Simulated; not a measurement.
# TiCo2: convergence and cost, part 2 of 3

The task, for TiCo2: test the k-point mesh shifted by half a step.

DFT r2SCAN, scalar-relativistic, plane waves, PAW. Earlier steps stand in the parts before.

## (4) K-point mesh shifted by half a step set to 6×6×6

input.yaml reads:

```yaml
crystal:
  lattice:
    - [0.0, 3.352, 3.352]
    - [3.352, 0.0, 3.352]
    - [3.352, 3.352, 0.0]
  atoms:
    - { symbol: Ti, position: [0.5, 0.5, 0.5], spin: -0.73 }
    - { symbol: Ti, position: [0.75, 0.75, 0.75], spin: -0.73 }
    - { symbol: Co, position: [0.125, 0.125, 0.125], spin: 1.71 }
    - { symbol: Co, position: [0.625, 0.125, 0.125], spin: 1.71 }
    - { symbol: Co, position: [0.125, 0.125, 0.625], spin: 1.71 }
    - { symbol: Co, position: [0.125, 0.625, 0.125], spin: 1.71 }
basis:
  ecutwfc: 500
kpoints:
  mp_grid: { grid: [6, 6, 6], shift: [0.5, 0.5, 0.5] }
hamiltonian:
  xc: r2scan
scf:
  occupations: { method: gaussian, width: 0.1 }
output:
  forces: true
  stress: true
  eigenvalues: true
  populations: true
magnetization:
  spin_polarized: true
```

On the command line:

```
$ dft run input.yaml --threads 1 --pin off --max-ram 2560MiB --backend cpu --events-out ev --progress --plain --runs-dir out
```

Standard output:

```text
Warning: crystal.symmetry: narrowed to the stabiliser of the k-point mesh — unitary ops 48 → 12; excluded 36 operations that carry a point of the 6×6×6 mesh (shift [0.5, 0.5, 0.5]) off the mesh (the run samples exactly the mesh kpoints.mp_grid names, as under crystal.symmetry.detect: false, and its converged state has the mesh's symmetry, not the crystal's; ε∞, the Born charges and the force constants of a linear response (`dielectric:` by the response, `phonons.method: dfpt`) are averaged over those of the crystal's operations that the state keeps within a tolerance, where `mesh_tensors`, `unaveraged_element` or `gamma_mean_max_change_ev_ang2` stands beside them; a row that `dielectric.field_direction` solves alone is averaged likewise, with nothing beside; a Γ-centred mesh of equal divisions is mapped onto itself by every operation and keeps the whole group, as does a half-shifted one under kpoints.further_shifts: images)
Warning: RAYON_NUM_THREADS=1 ignored (pool sized by the plan → 1); use --threads N
Engine: dft, x86_64-unknown-linux-gnu
Pseudopotentials: kind: paw
Pseudopotential: Ti, paw, valence charge 12, recommended cutoff 500 eV (meta_gga), Ti.paw
Pseudopotential: Co, paw, valence charge 17, recommended cutoff 500 eV (meta_gga), Co.paw
Functional definition: r2SCAN
  parameter k0 = 0.174
  parameter k1 = 0.065
  parameter a1 = 4.9479
  exchange = r2scan_x(k0 = k0, k1 = k1, a1 = a1)
  correlation = r2scan_c
Crystal: 6 atoms, lattice volume = 75.326 Å³
Basis set: ecut = 500 eV, 1917 PW (Γ), exchange–correlation on 144×144×144 points (64 copies of the dense FFT grid, shifted against one another)
Bands: 61, of which v1, the nominal top of the filled ones, is band 46 counted from 1 (45 counted from 0)
Symmetry: 12 space group operations
k-points: 28 of 216
Non-local potential: Ti, projectors of the file, l = 0: 3, l = 1: 2, l = 2: 3, l = 3: 1
Non-local potential: Co, projectors of the file, l = 0: 3, l = 1: 2, l = 2: 3, l = 3: 1
PAW form: soft (Blöchl's): semilocal exchange-correlation on the pseudo side does not see the compensation charge
PAW frozen core: Ti, regenerated for the run's functional (the file was generated under x = pbe(κ = 0.804, μ = 0.2195149727645171), c = pbe(β = 0.06672455060314922))
PAW frozen core: Co, regenerated for the run's functional (the file was generated under x = pbe(κ = 0.804, μ = 0.2195149727645171), c = pbe(β = 0.06672455060314922))
PAW one-centre angular grid: Ti, 590 points (default); XC on 160 Gauss nodes
PAW one-centre angular grid: Co, 590 points (default); XC on 160 Gauss nodes
Initial density: superposition of atomic densities (chi_scale 0.1, normalization cell)
Starting moments: Σ|m| = 8.3 μB on 6 of 6 sites
Initial wavefunctions: pseudopotential atomic-orbital guess
Functional: x = r2scan, c = r2scan; τ floored in thin density (d = 2e-4 eV/Å³)
SCF iter   1: F=—  HF=-25535.985688 eV  |F-HF|=—  |Δ(HF+E_count)|=         —  Δρ=7.01e-2 (↑3.78e-2 ↓7.01e-2)  dr2=6.63e0  dr2_τ=4.41e-2  dr2_m=2.50e-1  M=4.857 μB ∫|m|=7.900 μB  β_m=1.00  ethr=3.10e-3  ⟨swp⟩=4.9  Hψ=10027  notcnv=0  defer=24
Mixer restart at iter 1: flushing history
preconditioner: auto → Kerker (q_TF=auto, 2.821 Å⁻¹)  [metal: Δε(μ)=0.006 eV  Ē_g=6.111 eV  σ=0.100 eV  W_gap=0.04  n_scr=26 (ndim 8)  ℏωp=28.4 eV  f_vac=0.000  D(μ)=4.68/eV (n_scr^D=58)]
spin=Collinear: Kerker preconditioning applied to the charge; magnetization (m = ρ↑ − ρ↓) channel mixes plain (no charge-response kernel on spin).
SCF iter   2: F=—  HF=-25534.082984 eV  |F-HF|=—  |Δ(HF+E_count)|=    1.90e0  Δρ=2.62e-2 (↑2.42e-2 ↓2.62e-2)  dr2=3.15e0  dr2_τ=2.99e-2  dr2_m=2.67e-2  M=4.649 μB ∫|m|=8.137 μB  β_m=1.00  ethr=3.10e-3  ⟨swp⟩=2.4  Hψ=5942  notcnv=0  defer=340  κ⁻¹=1.0e0(r=1)
SCF iter   3: F=—  HF=-25534.877654 eV  |F-HF|=—  |Δ(HF+E_count)|=   7.95e-1  Δρ=1.91e-2 (↑1.89e-2 ↓1.91e-2)  dr2=2.25e0  dr2_τ=2.62e-3  dr2_m=1.82e-3  M=4.472 μB ∫|m|=8.204 μB  β_m=1.00  ethr=3.10e-3  ⟨swp⟩=2.0  Hψ=4014  notcnv=0  defer=341  κ⁻¹=4.5e-2(r=2)
SCF iter   4: F=—  HF=-25536.185578 eV  |F-HF|=—  |Δ(HF+E_count)|=    1.31e0  Δρ=9.30e-3 (↑9.14e-3 ↓9.30e-3)  dr2=5.68e-1  dr2_τ=2.55e-3  dr2_m=5.85e-4  M=4.193 μB ∫|m|=8.187 μB  β_m=1.00  ethr=2.45e-3  ⟨swp⟩=3.3  Hψ=5782  notcnv=0  defer=347  κ⁻¹=1.6e-2(r=3)
SCF iter   5: F=—  HF=-25536.246179 eV  |F-HF|=—  |Δ(HF+E_count)|=   6.06e-2  Δρ=7.15e-3 (↑6.79e-3 ↓7.15e-3)  dr2=1.54e-1  dr2_τ=2.71e-3  dr2_m=9.14e-4  M=4.148 μB ∫|m|=8.135 μB  β_m=1.00  ethr=6.18e-4  ⟨swp⟩=2.3  Hψ=4541  notcnv=0  defer=322  κ⁻¹=5.2e-3(r=4)
SCF iter   6: F=—  HF=-25536.329088 eV  |F-HF|=—  |Δ(HF+E_count)|=         —  Δρ=4.95e-3 (↑3.08e-3 ↓4.95e-3)  dr2=2.23e-2  dr2_τ=2.89e-4  dr2_m=1.55e-3  M=4.174 μB ∫|m|=8.221 μB  β_m=1.00  ethr=1.67e-4  ⟨swp⟩=2.2  Hψ=6109  notcnv=0  defer=303
Mixer restart at iter 6: flushing history
SCF iter   7: F=—  HF=-25536.336945 eV  |F-HF|=—  |Δ(HF+E_count)|=   7.86e-3  Δρ=5.04e-3 (↑2.31e-3 ↓5.04e-3)  dr2=2.50e-2  dr2_τ=4.25e-4  dr2_m=1.65e-3  M=4.156 μB ∫|m|=8.322 μB  β_m=1.00  ethr=2.42e-5  ⟨swp⟩=1.1  Hψ=3445  notcnv=0  defer=299  κ⁻¹=1.0e0(r=1)
SCF iter   8: F=—  HF=-25536.334948 eV  |F-HF|=—  |Δ(HF+E_count)|=   2.00e-3  Δρ=5.43e-3 (↑2.41e-3 ↓5.43e-3)  dr2=2.71e-2  dr2_τ=4.69e-4  dr2_m=2.05e-3  M=4.158 μB ∫|m|=8.301 μB  β_m=1.00  ethr=2.42e-5  ⟨swp⟩=1.0  Hψ=3426  notcnv=0  defer=299  κ⁻¹=5.1e-2(r=2)
SCF iter   9: F=—  HF=-25536.344863 eV  |F-HF|=—  |Δ(HF+E_count)|=   9.92e-3  Δρ=1.15e-3 (↑9.96e-4 ↓1.15e-3)  dr2=2.77e-3  dr2_τ=3.01e-5  dr2_m=3.16e-5  M=4.144 μB ∫|m|=8.430 μB  β_m=1.00  ethr=2.42e-5  ⟨swp⟩=2.0  Hψ=5076  notcnv=0  defer=299  κ⁻¹=4.9e-4(r=3)
SCF iter  10: F=—  HF=-25536.345067 eV  |F-HF|=—  |Δ(HF+E_count)|=   2.04e-4  Δρ=7.24e-4 (↑5.71e-4 ↓7.24e-4)  dr2=3.61e-4  dr2_τ=9.80e-6  dr2_m=1.59e-5  M=4.144 μB ∫|m|=8.407 μB  β_m=1.00  ethr=3.01e-6  ⟨swp⟩=2.3  Hψ=4621  notcnv=0  defer=293  κ⁻¹=2.8e-4(r=4)
SCF iter  11: F=—  HF=-25536.345355 eV  |F-HF|=—  |Δ(HF+E_count)|=   2.88e-4  Δρ=7.05e-4 (↑3.65e-4 ↓7.05e-4)  dr2=2.07e-4  dr2_τ=5.89e-6  dr2_m=4.81e-5  M=4.141 μB ∫|m|=8.403 μB  β_m=1.00  ethr=3.92e-7  ⟨swp⟩=2.5  Hψ=5735  notcnv=0  defer=293  κ⁻¹=2.6e-4(r=5)
SCF iter  12: F=—  HF=-25536.346004 eV  |F-HF|=—  |Δ(HF+E_count)|=   6.49e-4  Δρ=5.53e-4 (↑2.02e-4 ↓5.53e-4)  dr2=2.28e-4  dr2_τ=1.78e-6  dr2_m=3.37e-5  M=4.137 μB ∫|m|=8.383 μB  β_m=1.00  ethr=2.25e-7  ⟨swp⟩=2.0  Hψ=5493  notcnv=0  defer=293  κ⁻¹=1.5e-4(r=6)
SCF iter  13: F=—  HF=-25536.346091 eV  |F-HF|=—  |Δ(HF+E_count)|=   8.69e-5  Δρ=4.12e-4 (↑1.85e-4 ↓4.12e-4)  dr2=1.04e-4  dr2_τ=1.15e-6  dr2_m=2.04e-5  M=4.135 μB ∫|m|=8.379 μB  β_m=1.00  ethr=2.25e-7  ⟨swp⟩=1.4  Hψ=3652  notcnv=0  defer=293  κ⁻¹=7.0e-5(r=7)
SCF iter  14: F=—  HF=-25536.346322 eV  |F-HF|=—  |Δ(HF+E_count)|=   2.31e-4  Δρ=9.91e-5 (↑9.91e-5 ↓8.72e-5)  dr2=5.18e-6  dr2_τ=4.79e-7  dr2_m=1.40e-6  M=4.130 μB ∫|m|=8.357 μB  β_m=1.00  ethr=1.13e-7  ⟨swp⟩=2.0  Hψ=5351  notcnv=0  defer=293  κ⁻¹=1.5e-5(r=8)
SCF iter  15: F=—  HF=-25536.346345 eV  |F-HF|=—  |Δ(HF+E_count)|=   2.30e-5  Δρ=4.62e-5 (↑4.06e-5 ↓4.62e-5)  dr2=8.96e-7  dr2_τ=5.42e-8  dr2_m=4.15e-7  M=4.131 μB ∫|m|=8.351 μB  β_m=1.00  ethr=5.63e-9  ⟨swp⟩=2.1  Hψ=5532  notcnv=0  defer=293  κ⁻¹=1.3e-5(r=8)
SCF iter  16: F=—  HF=-25536.346349 eV  |F-HF|=—  |Δ(HF+E_count)|=   4.27e-6  Δρ=3.47e-5 (↑2.65e-5 ↓3.47e-5)  dr2=1.45e-6  dr2_τ=1.34e-8  dr2_m=2.49e-8  M=4.132 μB ∫|m|=8.348 μB  β_m=1.00  ethr=9.74e-10  ⟨swp⟩=2.1  Hψ=5422  notcnv=0  defer=293  κ⁻¹=7.5e-6(r=8)
SCF iter  17: F=—  HF=-25536.346351 eV  |F-HF|=—  |Δ(HF+E_count)|=   1.58e-6  Δρ=2.79e-5 (↑2.19e-5 ↓2.79e-5)  dr2=1.09e-6  dr2_τ=1.15e-8  dr2_m=2.41e-8  M=4.132 μB ∫|m|=8.347 μB  β_m=1.00  ethr=9.74e-10  ⟨swp⟩=1.7  Hψ=3879  notcnv=0  defer=293  κ⁻¹=1.1e-5(r=8)
SCF iter  18: F=—  HF=-25536.346352 eV  |F-HF|=—  |Δ(HF+E_count)|=   1.42e-6  Δρ=1.23e-5 (↑1.09e-5 ↓1.23e-5)  dr2=1.15e-7  dr2_τ=2.89e-9  dr2_m=7.78e-9  M=4.132 μB ∫|m|=8.347 μB  β_m=1.00  ethr=9.74e-10  ⟨swp⟩=2.0  Hψ=6007  notcnv=0  defer=293  κ⁻¹=2.0e-5(r=8)
SCF iter  19: F=—  HF=-25536.346353 eV  |F-HF|=—  |Δ(HF+E_count)|=   3.48e-7  Δρ=7.79e-6 (↑6.27e-6 ↓7.79e-6)  dr2=4.17e-8  dr2_τ=9.01e-10  dr2_m=1.80e-9  M=4.131 μB ∫|m|=8.347 μB  β_m=1.00  ethr=1.25e-10  ⟨swp⟩=2.0  Hψ=5456  notcnv=0  defer=293  κ⁻¹=8.6e-5(r=8)
SCF iter  20: F=—  HF=-25536.346353 eV  |F-HF|=—  |Δ(HF+E_count)|=   1.44e-7  Δρ=5.13e-6 (↑2.51e-6 ↓5.13e-6)  dr2=1.58e-8  dr2_τ=2.92e-10  dr2_m=2.95e-9  M=4.131 μB ∫|m|=8.347 μB  β_m=1.00  ethr=4.54e-11  ⟨swp⟩=2.0  Hψ=5899  notcnv=0  defer=293  κ⁻¹=4.5e-6(r=8)
SCF iter  21: F=-25536.346353 eV  HF=-25536.346353 eV  |F-HF|=3.44e-8  |Δ(HF+E_count)|=   6.85e-8  Δρ=7.65e-6 (↑1.83e-6 ↓7.65e-6)  dr2=5.42e-8  dr2_τ=4.62e-10  dr2_m=9.90e-9  M=4.131 μB ∫|m|=8.346 μB  ethr=1.72e-11  ⟨swp⟩=7.8  Hψ=13134  notcnv=0
SCF 1 converged in 21 iterations: F = -25536.346353 eV  dr2 = 5.42e-8
this state was not tested for a lower state beside it, because the mixer in use, unlike msr1, does not test its closes by its own steps (another_mixer; see scf.mixing.algorithm and scf.lower_state_search)
SCF converged after 21 iterations
Magnetization: 4.1313 μB (48.0657 up, 43.9343 down)
Absolute magnetization: 8.3481 μB (∫|ρ↑−ρ↓|, with the PAW one-centre terms)
Spin contamination: 1.2082 ħ² per cell (⟨S²⟩ above its minimum at these occupations)
Per-site moments (μB) at R_I (Å): [(-0.6655316163041102, 1.1464742744061027), (-0.6655316163041103, 1.1464742744061027), (1.5661829500871063, 0.9777165463466391), (1.5497668010385424, 0.9777165463466391), (1.5497668010385421, 0.9777165463466391), (1.5497668010385417, 0.9777165463466391)]
Free energy (F): -25536.346353 eV
Harris-Foulkes:  -25536.346353 eV  (|F-HF|=3.44e-8)
Internal energy: -25536.323663 eV  (E = F + TS)
E sigma→0 (E₀):  -25536.335008 eV
Entropy (-TS):   -0.022690 eV (-3.782 meV/atom)
Fermi energy:    17.248207 eV
--- Per-component energies (eV) ---
  E_band       = -1452.011314
  E_kinetic    = 2367.444451
  E_local      = -14358.553361  (includes V_loc(G=0)·N_el)
  E_nonlocal   = 1827.359221
  E_hartree    = 6103.087436
  E_xc         = -820.307272
  E_vxc        = -1191.424616  (∫ρ·V_xc dr)
  E_paw        = -8202.778655  (= ΣΔE_a)
  E_vpaw       = -2380.734755  (= ΣTr[D̂ρ^β])
  E_aug_tail   = 0.000334  (compensation charges beyond the density's cutoff)
  E_vtau       = 77.745759  (kinetic-family band-sum trace: ∫τ·v_τ [+ j·A + Jᵃ·Aᵃ] dr)
  E_ewald      = -12450.888079
  E_core_change = -1.687739  (= ΣΔE_core)
  E_smearing   = -0.022690  (= −TS)
  E_closure    = 0.000000  (closes the sum)
  Σ components = -25536.346353   (vs F -25536.346353, Δ=0.00e0)
--- Forces (eV/Å), atoms counted from 1 ---
  atom   1  Ti    -0.00162713    -0.00162713    -0.00162713
  atom   2  Ti     0.00162713     0.00162713     0.00162713
  atom   3  Co     0.00000000     0.00000000    -0.00000000
  atom   4  Co     0.00000000     0.00000000     0.00000000
  atom   5  Co     0.00000000    -0.00000000     0.00000000
  atom   6  Co     0.00000000     0.00000000     0.00000000
  max |Σ_I F_I| component: 2.17e-18 eV/Å
--- Stress (GPa, compression-positive) ---
       -1.320885       0.094030       0.094030
        0.094030      -1.320885       0.094030
        0.094030       0.094030      -1.320885
  P = ⅓ Tr σ = -1.3209 GPa (-13.209 kbar)
--- Band table (eV; the first three rows and the last of 56) ---
  k-point 0 ↑: bands = ["-83.0240", "-82.9692", "-82.9549", "-82.9549", "-45.0276", "-44.8930", "-44.8930", "-44.8925", "-44.8510", "-44.8510", "-44.7077", "-44.7077", "-44.6962", "-44.6080", "-44.5884", "-44.5884", "-42.0156", "-41.9363", "-17.2496", "-17.2496", "-17.2480", "-17.0681", "-17.0654", "-17.0654", "8.6109", "11.4782", "12.0622", "12.0769", "12.0769", "12.8446", "12.8817", "12.8817", "13.1532", "13.1532", "14.7173", "14.7173", "14.7908", "14.7908", "14.8064", "15.0660", "15.1144", "15.1144", "15.9046", "15.9046", "16.3133", "16.3133", "16.4476", "16.4506", "16.8097", "16.8097", "17.5769", "18.1148", "18.1148", "18.7832", "19.8970", "19.8970", "22.5262", "22.9161", "22.9161", "25.0779", "25.0779"]
  k-point 1 ↑: bands = ["-83.0201", "-82.9707", "-82.9573", "-82.9549", "-45.0047", "-44.8871", "-44.8861", "-44.8787", "-44.8454", "-44.8423", "-44.7236", "-44.7106", "-44.7028", "-44.6305", "-44.6028", "-44.5917", "-42.0098", "-41.9415", "-17.2612", "-17.2542", "-17.2430", "-17.0742", "-17.0605", "-17.0547", "9.0259", "11.6389", "12.0949", "12.1969", "12.2006", "12.7321", "12.9708", "12.9972", "13.2171", "13.2811", "14.3647", "14.4798", "14.6556", "14.7078", "14.7318", "14.8113", "14.9647", "14.9674", "15.3226", "15.7537", "16.0139", "16.1861", "16.6642", "16.7660", "16.7773", "17.2484", "17.3872", "17.9904", "18.0355", "19.5563", "19.7841", "19.8998", "21.4138", "21.9190", "23.1184", "24.0078", "25.3648"]
  k-point 2 ↑: bands = ["-83.0132", "-82.9729", "-82.9621", "-82.9549", "-44.9712", "-44.8782", "-44.8733", "-44.8504", "-44.8199", "-44.8130", "-44.7597", "-44.7349", "-44.7060", "-44.6911", "-44.6133", "-44.5978", "-41.9988", "-41.9516", "-17.2727", "-17.2639", "-17.2398", "-17.0792", "-17.0507", "-17.0441", "9.9416", "11.7816", "12.2690", "12.4090", "12.4305", "12.5352", "13.1246", "13.1630", "13.4634", "13.6137", "13.8441", "13.9746", "14.0144", "14.2709", "14.3526", "14.4829", "14.7667", "14.8206", "14.8916", "15.3199", "15.3245", "16.3008", "16.9435", "17.3204", "17.3397", "17.5522", "17.6668", "17.8648", "18.0260", "19.3518", "19.7233", "19.9388", "20.7539", "21.2374", "21.7970", "24.2075", "24.8237"]
  k-point 27 ↓: bands = ["-80.5387", "-80.5054", "-80.4889", "-80.4880", "-42.7601", "-42.7120", "-42.5711", "-42.4367", "-42.4252", "-42.3807", "-42.3651", "-42.3560", "-42.3204", "-42.3038", "-42.2939", "-42.2479", "-42.1979", "-42.1845", "-18.0555", "-18.0412", "-17.9887", "-17.8571", "-17.8021", "-17.7906", "10.4867", "11.4398", "13.0256", "13.2841", "13.4237", "13.9893", "14.4987", "14.7603", "14.8208", "14.8922", "14.9998", "15.1158", "15.1528", "15.3230", "15.4151", "15.4895", "16.6175", "16.6428", "16.6778", "17.1901", "17.3689", "17.5841", "17.7087", "17.9061", "17.9644", "18.0350", "18.4358", "18.5286", "18.7582", "18.8199", "19.4168", "19.6382", "20.3855", "20.9335", "20.9994", "24.9144", "25.1113"]
--- Löwdin populations: 6 sites ---
  site symbol       q [e]    m [muB]
     0     Ti     11.8271    -0.8284
     1     Ti     11.8271    -0.8284
     2     Co     16.7667     1.5476
     3     Co     16.7692     1.5318
     4     Co     16.7692     1.5318
     5     Co     16.7692     1.5318
  spilling = 0.013822 (of n_electrons = 92.000000)
```

Run time: 57 s. Hardware: 1 thread of Oxide Virtual Turin-like (Zen 5), shared host; peak memory 0.8 GiB.

Read-out: -4256.0558 eV/atom at zero smearing, pressure -1.32 GPa, largest force 0.003 eV/Å and no gap on the mesh. Site moments in spheres: Ti -0.67 (×2), Co +1.57, Co +1.55 (×3) μB; cell moment 4.13 μB. The log warns that the state wasn't tested for a lower one; that the mesh lowers the symmetry.

[end of part 2 of 3]
